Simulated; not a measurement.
# AgO (F-43m): convergence test of the k-point mesh

Aim: a convergence test of the k-point mesh, for AgO (F-43m), run from a script.

Program: an electronic-structure code through its Python package. Level of theory: DFT PBE, plane waves, PAW. These are calculated values, not measurements.

## 1. Starting point

It takes space group F-43m (No. 216, cubic). Conventional cell: a = 4.816 Å, b = 4.816 Å, c = 4.816 Å, α = 90.00°, β = 90.00°, γ = 90.00°. Ag (site symmetry -43m) is surrounded by 4 O at 2.09 Å. Around O (site symmetry -43m) lie 4 Ag at 2.09 Å.

The script reads POSCAR_ago:

```text
AgO
1.0
   0.00000000    2.40800000    2.40800000
   2.40800000    0.00000000    2.40800000
   2.40800000    2.40800000    0.00000000
Ag O
1 1
Direct
   0.00000000    0.00000000    0.00000000
   0.25000000    0.25000000    0.25000000
```

## 2. Script

ago_kconv.py reads:

```python
"""Convergence of AgO with the k-point mesh."""

import dft as az
from ase.io import read
import matplotlib.pyplot as plt

atoms = read("POSCAR_ago", format="vasp")
xtal = az.Crystal.from_ase(atoms)

base = xtal.calculation()
base = base.functional("PBE").occupations("Fermi-Dirac", width=0.1)

rows = []
for value in [(3, 3, 3), (4, 4, 4), (5, 5, 5), (6, 6, 6), (8, 8, 8), (10, 10, 10)]:
    data = base.kpoints(mesh=value).run().report
    rows.append((value, data["free_energy_ev"] / len(data["lattice"]["sites"]), data["n_iterations"], data["n_kpoints"]))

print("        mesh   F/atom (eV)    iterations      k-points")
for row in rows:
    print(f"{str(row[0]):>12s}  {row[1]:12.5f}  {row[2]:12d}  {row[3]:12d}")

# differences from the last row
for row in rows[:-1]:
    shift = 1000 * (row[1] - rows[-1][1])
    print(f"{row[0]}: {shift:+.2f} meV/atom" + ("  (within 2 meV)" if abs(shift) < 2 else ""))
plt.figure(figsize=(4.5, 3))
plt.plot([str(row[0]) for row in rows], [1000 * (row[1] - rows[-1][1]) for row in rows], "o-")
plt.xlabel("mesh")
plt.ylabel("F - F(last) (meV/atom)")
plt.tight_layout()
plt.savefig("kconv.png", dpi=100)
```

## 3. What the engine is handed

The package turns the script's settings into the engine's input (first run):

```yaml
crystal:
  lattice:
    - [0.0, 2.408, 2.408]
    - [2.408, 0.0, 2.408]
    - [2.408, 2.408, 0.0]
  atoms:
    - { symbol: Ag, position: [0.0, 0.0, 0.0] }
    - { symbol: O, position: [0.25, 0.25, 0.25] }
kpoints:
  mp_grid:
    grid: [3, 3, 3]
hamiltonian:
  xc: pbe
scf:
  occupations:
    method: fermi_dirac
    width: 0.1
```

## 4. Running it

Command:

```bash
python ago_kconv.py
```

Output:

```text
DeckWarning: basis.ecutwfc = 420 eV, auto-derived from the records' recommended cutoffs: set by Ag (normal level)
        mesh   F/atom (eV)    iterations      k-points
   (3, 3, 3)   -4077.46463             7             4
   (4, 4, 4)   -4077.46962             6             8
   (5, 5, 5)   -4077.45756             6            10
   (6, 6, 6)   -4077.45098             6            16
   (8, 8, 8)   -4077.45538             6            29
(10, 10, 10)   -4077.45425             6            47
(3, 3, 3): -10.38 meV/atom
(4, 4, 4): -15.37 meV/atom
(5, 5, 5): -3.31 meV/atom
(6, 6, 6): +3.27 meV/atom
(8, 8, 8): -1.13 meV/atom  (within 2 meV)
```

(Warnings from the package without file and line.)

It took 7.6 s on 1 thread, shared host.

## 5. Inputs of later runs

The engine's inputs for some of the other runs:

Run 2, against run 1:

```diff
@@ -11 +11 @@
-    grid: [3, 3, 3]
+    grid: [4, 4, 4]
```

Run 3, against run 1:

```diff
@@ -11 +11 @@
-    grid: [3, 3, 3]
+    grid: [5, 5, 5]
```

Run 6, against run 1:

```diff
@@ -11 +11 @@
-    grid: [3, 3, 3]
+    grid: [10, 10, 10]
```

Lines on the test bed's own set-up are left out of the output.

## 6. Run by run

One row for each of the 6 runs:

```csv
run,k mesh,energy from run 6 (meV/atom),SCF cycles,CPU time (s)
1,"[3, 3, 3]",-10.38,7,0.34
2,"[4, 4, 4]",-15.37,6,0.39
3,"[5, 5, 5]",-3.31,6,0.5
4,"[6, 6, 6]",3.27,6,0.73
5,"[8, 8, 8]",-1.13,6,0.96
6,"[10, 10, 10]",0.00,6,2
```

Energies are free energies F = E - TS of the smeared occupations. 

## 7. What came out

| quantity | value |
| --- | --- |
| runs compared | 6 |
| last run but one, from the last | -1.13 meV/atom |
| within 5 meV/atom of the last run from | [5, 5, 5] |

What this shows: From 8×8×8 on it stays within 2 meV an atom of the value at 10×10×10; the first row (3×3×3) is off by 10.4 meV and the last but one by 1.13 meV. This holds for F at a smearing of 0.1 eV; a narrower one needs a denser mesh. It goes up and down, since the sum over k-points isn't variational. Notes:
- The cell holds an odd number of electrons and is run without spin, so a magnetic state may lie lower.
- Shifts are counted from the finest mesh, which is itself no proven limit.
